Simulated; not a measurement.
# WS2 (Tungstenite): lattice vibrations and screening, part 4 of 4

This session takes WS2 (Tungstenite) and sets out to find the equilibrium cell, relax to small forces and stress and get the zone-centre modes.

DFT r2SCAN+D3(BJ), scalar-relativistic, plane waves, PAW. Earlier steps stand in the parts before.

### Step 6. Linear response at Γ

File input.yaml:

```yaml
crystal:
  lattice:
    - [1.5846161258, 0.9148785468, 6.1944276769]
    - [-1.5846161258, 0.9148785468, 6.1944276769]
    - [0.0, -1.8297570936, 6.1944276769]
  atoms:
    - { symbol: W, position: [0.0006645612, 0.0006645612, 0.0006645612] }
    - { symbol: S, position: [0.2500908451, 0.2500908451, 0.2500908451] }
    - { symbol: S, position: [0.4179445937, 0.4179445937, 0.4179445937] }
basis:
  ecutwfc: 500
kpoints:
  mp_grid: { grid: [12, 12, 12] }
hamiltonian:
  xc: r2scan
  dispersion: d3bj
scf:
  occupations: { method: fixed }
output:
  eigenvalues: true
phonons:
  method: dfpt
  dielectric: true
  rigid_motions: translations
  eigenvectors: true
```

Started as:

```
$ dft run input.yaml --threads 2 --pin off --max-ram 5120MiB --backend cpu --events-out ev --progress --plain --runs-dir out
```

The program printed:

```text
Warning: the engine holds no damping parameters fitted to this dispersion correction and functional, so the run takes those fitted to r2scan beside the three-body term, which d3bj leaves out (hamiltonian.dispersion, under Limitations)
Warning: RAYON_NUM_THREADS=2 ignored (pool sized by the plan → 2); use --threads N
Engine: dft, x86_64-unknown-linux-gnu
Pseudopotentials: kind: paw
Pseudopotential: W, paw, valence charge 14, recommended cutoff 500 eV (meta_gga), W.paw
Pseudopotential: S, paw, valence charge 6, recommended cutoff 500 eV (meta_gga), S.paw
Functional definition: r2SCAN
  parameter k0 = 0.174
  parameter k1 = 0.065
  parameter a1 = 4.9479
  exchange = r2scan_x(k0 = k0, k1 = k1, a1 = a1)
  correlation = r2scan_c
Crystal: 3 atoms, lattice volume = 53.882 Å³
Basis set: ecut = 500 eV, 1373 PW (Γ), exchange–correlation on 240×240×240 points (125 copies of the dense FFT grid, shifted against one another)
Bands: 17, of which v1, the nominal top of the filled ones, is band 13 counted from 1 (12 counted from 0)
Symmetry: 6 space group operations
k-points: 476 of 1728 (irreducible under 2 space group operations, time reversal used)
Non-local potential: W, projectors of the file, l = 0: 3, l = 1: 2, l = 2: 2, l = 3: 1
Non-local potential: S, projectors of the file, l = 0: 2, l = 1: 2, l = 2: 2
PAW form: soft (Blöchl's): semilocal exchange-correlation on the pseudo side does not see the compensation charge
PAW frozen core: W, regenerated for the run's functional (the file was generated under x = pbe(κ = 0.804, μ = 0.2195149727645171), c = pbe(β = 0.06672455060314922))
PAW frozen core: S, regenerated for the run's functional (the file was generated under x = pbe(κ = 0.804, μ = 0.2195149727645171), c = pbe(β = 0.06672455060314922))
PAW one-centre angular grid: W, 590 points (default); XC on 160 Gauss nodes
PAW one-centre angular grid: S, 302 points (default); XC on 160 Gauss nodes
Initial density: superposition of atomic densities (neutral atoms: chi_scale 0, normalization atom), corrected by the library's trained network
Initial wavefunctions: pseudopotential atomic-orbital guess
Functional: x = r2scan, c = r2scan; τ floored in thin density (d = 2e-4 eV/Å³)
SCF iter   1: F=—  HF=-12212.159868 eV  |F-HF|=—  |Δ(HF+E_count)|=         —  Δρ=7.93e-3  dr2=2.16e-2  dr2_τ=8.35e-2  ethr=1.77e-3  ⟨swp⟩=5.0  Hψ=40244  notcnv=0  defer=753
preconditioner: auto → none  [insulator: Δε(μ)=1.150 eV  Ē_g=9.280 eV  n_scr=16 (ndim 8)  ℏωp=21.5 eV  f_vac=0.018  ε∞_Penn≈6.3]
SCF iter   2: F=—  HF=-12212.234627 eV  |F-HF|=—  |Δ(HF+E_count)|=   7.48e-2  Δρ=5.75e-3  dr2=3.09e-2  dr2_τ=2.46e-3  ethr=8.32e-5  ⟨swp⟩=2.7  Hψ=17574  notcnv=0  defer=951
SCF iter   3: F=—  HF=-12212.232995 eV  |F-HF|=—  |Δ(HF+E_count)|=   1.63e-3  Δρ=3.62e-3  dr2=9.04e-3  dr2_τ=6.60e-4  ethr=8.32e-5  ⟨swp⟩=2.4  Hψ=12581  notcnv=0  defer=952
SCF iter   4: F=—  HF=-12212.233402 eV  |F-HF|=—  |Δ(HF+E_count)|=   4.07e-4  Δρ=1.63e-3  dr2=5.49e-4  dr2_τ=5.31e-5  ethr=3.48e-5  ⟨swp⟩=2.1  Hψ=11547  notcnv=0  defer=952
SCF iter   5: F=—  HF=-12212.234039 eV  |F-HF|=—  |Δ(HF+E_count)|=   6.37e-4  Δρ=4.39e-4  dr2=9.25e-5  dr2_τ=5.46e-6  ethr=2.11e-6  ⟨swp⟩=2.6  Hψ=14081  notcnv=0  defer=952
SCF iter   6: F=—  HF=-12212.234064 eV  |F-HF|=—  |Δ(HF+E_count)|=   2.58e-5  Δρ=1.26e-4  dr2=1.39e-5  dr2_τ=6.21e-7  ethr=3.56e-7  ⟨swp⟩=2.3  Hψ=11905  notcnv=0  defer=269
SCF iter   7: F=—  HF=-12212.234062 eV  |F-HF|=—  |Δ(HF+E_count)|=   1.91e-6  Δρ=4.13e-5  dr2=3.65e-7  dr2_τ=3.58e-8  ethr=5.35e-8  ⟨swp⟩=2.3  Hψ=11614  notcnv=0  defer=24
SCF iter   8: F=—  HF=-12212.234050 eV  |F-HF|=—  |Δ(HF+E_count)|=   1.24e-5  Δρ=1.01e-5  dr2=1.94e-8  dr2_τ=1.65e-9  ethr=1.40e-9  ⟨swp⟩=2.0  Hψ=13804  notcnv=0
SCF iter   9: F=—  HF=-12212.234050 eV  |F-HF|=—  |Δ(HF+E_count)|=   3.16e-8  Δρ=1.13e-6  dr2=6.66e-10  dr2_τ=9.38e-11  ethr=7.44e-11  ⟨swp⟩=2.0  Hψ=13804  notcnv=0
SCF iter  10: F=-12212.234050 eV  HF=-12212.234050 eV  |F-HF|=1.09e-11  |Δ(HF+E_count)|=  1.93e-10  Δρ=2.28e-7  dr2=2.67e-11  dr2_τ=2.93e-12  ethr=1.00e-12  ⟨swp⟩=10.0  Hψ=56046  notcnv=0
SCF 1 converged in 10 iterations: F = -12212.234050 eV  dr2 = 2.67e-11
NSCF: frozen V_eff on 5 k-points
DFPT response loops at Γ: preconditioner auto → Resta (q_TF=auto, 2.416 Å⁻¹)  ε∞=7.2 (no band partly filled); β = 1.00, the filter's whole step (`scf.mixing.beta` (0.50) is not read by the response loops at its default; to damp them type it under 1.00, their step now; it binds the ground state too); Broyden in place of MSR1
── the response to a field inside a basis, on 12×12×12 k-points: an SCF that follows is theirs, and a resumed run solves both again ──
Bands: 14, of which v1, the nominal top of the filled ones, is band 13 counted from 1 (12 counted from 0)
k-points: 182 of 1728 (time reversal used)
Initial density: handed on by an earlier stage of this run
Initial wavefunctions: pseudopotential atomic-orbital guess (no wavefunctions were taken with the density)
Eigensolver: Dense (182 Hₖ)
SCF iter   1: F=—  HF=-12212.229816 eV  |F-HF|=—  |Δ(HF+E_count)|=         —  Δρ=1.29e-4  dr2=1.66e-6  dr2_τ=2.28e-6  ethr=1.00e-1
preconditioner: auto → none  [insulator: Δε(μ)=1.181 eV  Ē_g=8.279 eV  n_scr=16 (ndim 8)  ℏωp=21.5 eV  f_vac=0.017  ε∞_Penn≈7.7]
SCF iter   2: F=—  HF=-12212.229819 eV  |F-HF|=—  |Δ(HF+E_count)|=   3.07e-6  Δρ=6.52e-5  dr2=4.69e-7  dr2_τ=2.60e-7  ethr=6.40e-9
SCF iter   3: F=—  HF=-12212.229820 eV  |F-HF|=—  |Δ(HF+E_count)|=   1.52e-6  Δρ=3.29e-5  dr2=2.07e-6  dr2_τ=1.09e-7  ethr=1.80e-9  recentre
SCF iter   4: F=-12212.229820 eV  HF=-12212.229820 eV  |F-HF|=5.34e-9  |Δ(HF+E_count)|=   3.38e-7  Δρ=4.05e-6  dr2=6.19e-9  dr2_τ=4.64e-10  ethr=1.80e-9
SCF 1 converged in 4 iterations: F = -12212.229820 eV  dr2 = 6.19e-9
DFPT response loops at Γ: preconditioner auto → Resta (q_TF=auto, 2.416 Å⁻¹)  ε∞=7.1 (no band partly filled); β = 1.00, the filter's whole step (`scf.mixing.beta` (0.50) is not read by the response loops at its default; to damp them type it under 1.00, their step now; it binds the ground state too); Broyden in place of MSR1
SCF converged after 10 iterations
Free energy (F): -12212.234050 eV
Harris-Foulkes:  -12212.234050 eV  (|F-HF|=1.09e-11)
Internal energy: -12212.234050 eV  (E = F + TS)
E sigma→0 (E₀):  -12212.234050 eV
Fermi energy:    11.443969 eV
--- Per-component energies (eV) ---
  E_band       = -212.253994
  E_kinetic    = 667.351309
  E_local      = -1785.896867  (includes V_loc(G=0)·N_el)
  E_nonlocal   = 57.820104
  E_hartree    = 710.114614
  E_xc         = -433.639372
  E_vxc        = -450.380821  (∫ρ·V_xc dr)
  E_paw        = -9812.234738  (= ΣΔE_a)
  E_vpaw       = -143.627190  (= ΣTr[D̂ρ^β])
  E_aug_tail   = -0.000047  (compensation charges beyond the density's cutoff)
  E_vtau       = 22.250346  (kinetic-family band-sum trace: ∫τ·v_τ [+ j·A + Jᵃ·Aᵃ] dr)
  E_ewald      = -1614.340309
  E_disp       = -0.601261  (pairwise vdW)
  E_core_change = -0.807482  (= ΣΔE_core)
  E_smearing   = -0.000000  (= −TS)
  E_closure    = 0.000000  (closes the sum)
  Σ components = -12212.234050   (vs F -12212.234050, Δ=0.00e0)
--- Band table (eV; the first three rows and the last of 476) ---
  k-point 0: bands = ["-65.1371", "-28.7854", "-28.6144", "-28.6144", "-4.9483", "-2.8902", "3.5232", "7.6666", "7.6666", "8.9385", "8.9385", "9.7411", "10.2237", "13.7740", "13.7740", "14.0491", "14.0491"]
  k-point 1: bands = ["-65.1358", "-28.7806", "-28.6400", "-28.6203", "-4.8257", "-2.8558", "3.6731", "7.3637", "7.7854", "8.4771", "8.7484", "9.8733", "10.2634", "13.6743", "13.7767", "13.9240", "14.0157"]
  k-point 2: bands = ["-65.1321", "-28.7676", "-28.7095", "-28.6364", "-4.4759", "-2.7576", "4.0806", "6.6557", "7.6787", "8.1136", "8.3043", "9.7703", "10.1694", "13.1028", "13.7184", "13.9794", "14.4928"]
  k-point 475: bands = ["-65.1371", "-28.7854", "-28.6144", "-28.6144", "-4.7395", "-3.2922", "4.5386", "7.4830", "7.6501", "7.6501", "8.9724", "8.9724", "11.4440", "13.8557", "13.8557", "13.9227", "13.9227"]
--- Phonons (Γ-DFPT): 6 representative perturbations + reference, on 476 of 1728 k-points (Σ response iterations 42) ---
  k mesh reduced under 2 symmetry operations, with k and −k counted as one. Each operation leaves every solved perturbation unchanged. A smaller set is not considered because the functional reads the kinetic-energy density
  ASR residual: 2.342e-4 → 0.000e0 eV/Å²; symmetrization residual: 2.690e-5 eV/Å²
  pairwise dispersion correction: d3bj (s6 = 1.0, s8 = 0.78981345, a1 = 0.49484001, a2_bohr = 5.73083694), with the weights of each atom's references fixed at the reference crystal's, and the forces and stress that the weights' published response gives there kept as a pressure on the atom's counted neighbours (hamiltonian.dispersion)
  ASR residual per site (eV/Å²): 2.34e-4 9.88e-5 1.15e-4
  Γ frequencies (cm⁻¹): 0.00 0.00 0.00 300.15 300.15 356.85 356.85 429.49 439.26
  ε∞ (high-frequency dielectric tensor):
       13.397493     0.000000    -0.000000
        0.000000    13.397493    -0.000000
       -0.000000    -0.000000     5.628510
  ε⁰ (static dielectric tensor: ions relaxed, cell fixed):
       13.421945     0.000000    -0.000000
        0.000000    13.421945    -0.000000
       -0.000000    -0.000000     5.641452
  ε⁰ − ε∞ (ionic part):
        0.024451     0.000000    -0.000000
        0.000000     0.024451    -0.000000
       -0.000000    -0.000000     0.012942
  softest optical mode at Γ: 300.15 cm⁻¹; the repairs (sum rule, projections) moved no ω² at Γ by more than (1.74 cm⁻¹)²
  Born effective charges Z* (e; rows j = field, columns β = displacement):
    site 0:
        -0.40237    0.00000    0.00000
         0.00000   -0.40237    0.00000
         0.00000    0.00000   -0.35570
    site 1:
         0.20809    0.00000   -0.00000
         0.00000    0.20809    0.00000
        -0.00000   -0.00000    0.21187
    site 2:
         0.19429   -0.00000    0.00000
        -0.00000    0.19429   -0.00000
         0.00000   -0.00000    0.14384
  Z* charge neutrality: 2.170e-3 e pre-enforcement
  solved inside a basis spanned on kpoints, on 12×12×12 k-points, its susceptibility summed on 16×16×16: ε∞ is read to err by 4.3e-2, Z* by 1.6e-2 e (field_mesh: kpoints solves on kpoints); Z* is corrected for what the basis lacks
  optical modes at Γ without the LO–TO term, one row a degenerate level:
      ω (cm⁻¹)  modes    IR ((D/Å)²/amu)
        300.15      2             0.0001
        356.85      2             0.1572
        429.49      1             0.0003
        439.26      1             0.0627
  optical modes at Γ + LO–TO along q̂ = [1.0000, 0.0000, 0.0000]:
      ω (cm⁻¹)  modes    IR ((D/Å)²/amu)
        300.15      1             0.0000
        300.15      1             0.0000
        356.85      1             0.0786
        357.18      1             0.0786
        429.49      1             0.0003
        439.26      1             0.0627
  optical modes at Γ + LO–TO along q̂ = [0.0000, 1.0000, 0.0000]:
      ω (cm⁻¹)  modes    IR ((D/Å)²/amu)
        300.15      1             0.0000
        300.15      1             0.0000
        356.85      1             0.0786
        357.18      1             0.0786
        429.49      1             0.0003
        439.26      1             0.0627
  optical modes at Γ + LO–TO along q̂ = [0.0000, 0.0000, 1.0000]:
      ω (cm⁻¹)  modes    IR ((D/Å)²/amu)
        300.15      2             0.0001
        356.85      2             0.1572
        429.50      1             0.0003
        439.76      1             0.0628
```

Wall time 53 min (2 threads of AMD EPYC (Zen 3), shared host); peak memory 4.9 GiB.

The optical modes at Γ, the three translations left out and without the macroscopic field of LO modes (i: imaginary):

```
cm⁻¹  modes  IR intensity ((D/Å)²/amu)
 300      2                       0.00
 357      2                       0.16
 429      1                       0.00
 439      1                       0.06
```

Displacements in the lowest optical mode (300 cm⁻¹), eigenvector over the root of the mass, scaled so that the longest move is 1. It is one member of a degenerate level, so its direction within the level is arbitrary.

```
atom      x      y     z
  W1   0.00   0.00  0.00
  S2   0.04   0.99  0.00
  S3  -0.04  -1.00  0.00
```

Displacements in the highest mode (439 cm⁻¹), eigenvector over the root of the mass, scaled so that the longest move is 1.

```
atom     x     y      z
  W1  0.00  0.00  -0.32
  S2  0.00  0.00   1.00
  S3  0.00  0.00   0.81
```

Diagonal Born charges in e, distinct sites:

```
atom   Z*xx   Z*yy   Z*zz   mean
  W1  -0.40  -0.40  -0.36  -0.39
  S2   0.21   0.21   0.21   0.21
  S3   0.19   0.19   0.14   0.18
```

Each polar mode adds Δε = (4.92064×10⁷/V)·S/ν² along x (S its oscillator strength in e²/amu, ν in cm⁻¹, V = 53.88 Å³):

```
ν (cm⁻¹)    S_xx    Δε
   356.9  0.0034  0.02
```

The sum is 0.02; with ε∞,xx = 13.40 that makes 13.42, and the run's static tensor has 13.42.

### Step 7. What came out

This closing draws on all 4 parts. Changes of volume or cell count from the first structure of part 1.

```
                                 quantity                                                                        value
              relaxed cell (conventional)  a = 3.169 Å, b = 3.169 Å, c = 18.583 Å, α = 90.00°, β = 90.00°, γ = 120.00°
                     space group (0.01 Å)                                                                R3m (No. 160)
                                   volume                                                                17.96 Å³/atom
optical modes at Γ (without the LO field)                                                              300 to 439 cm⁻¹
                     ε∞, principal values                                                           5.63, 13.40, 13.40
                    ε0 with the ions free                                                              5.6, 13.4, 13.4
                        mean Born charges                                                  W -0.39, S +0.18 to +0.21 e
```

**Reading.** The relaxed volume is 1.2 % larger than at the start. No zone-centre mode is imaginary. That tests stability at Γ alone. The ions give 0 % of the static dielectric constant. Spin-orbit coupling is left out, which matters for the bands of W.
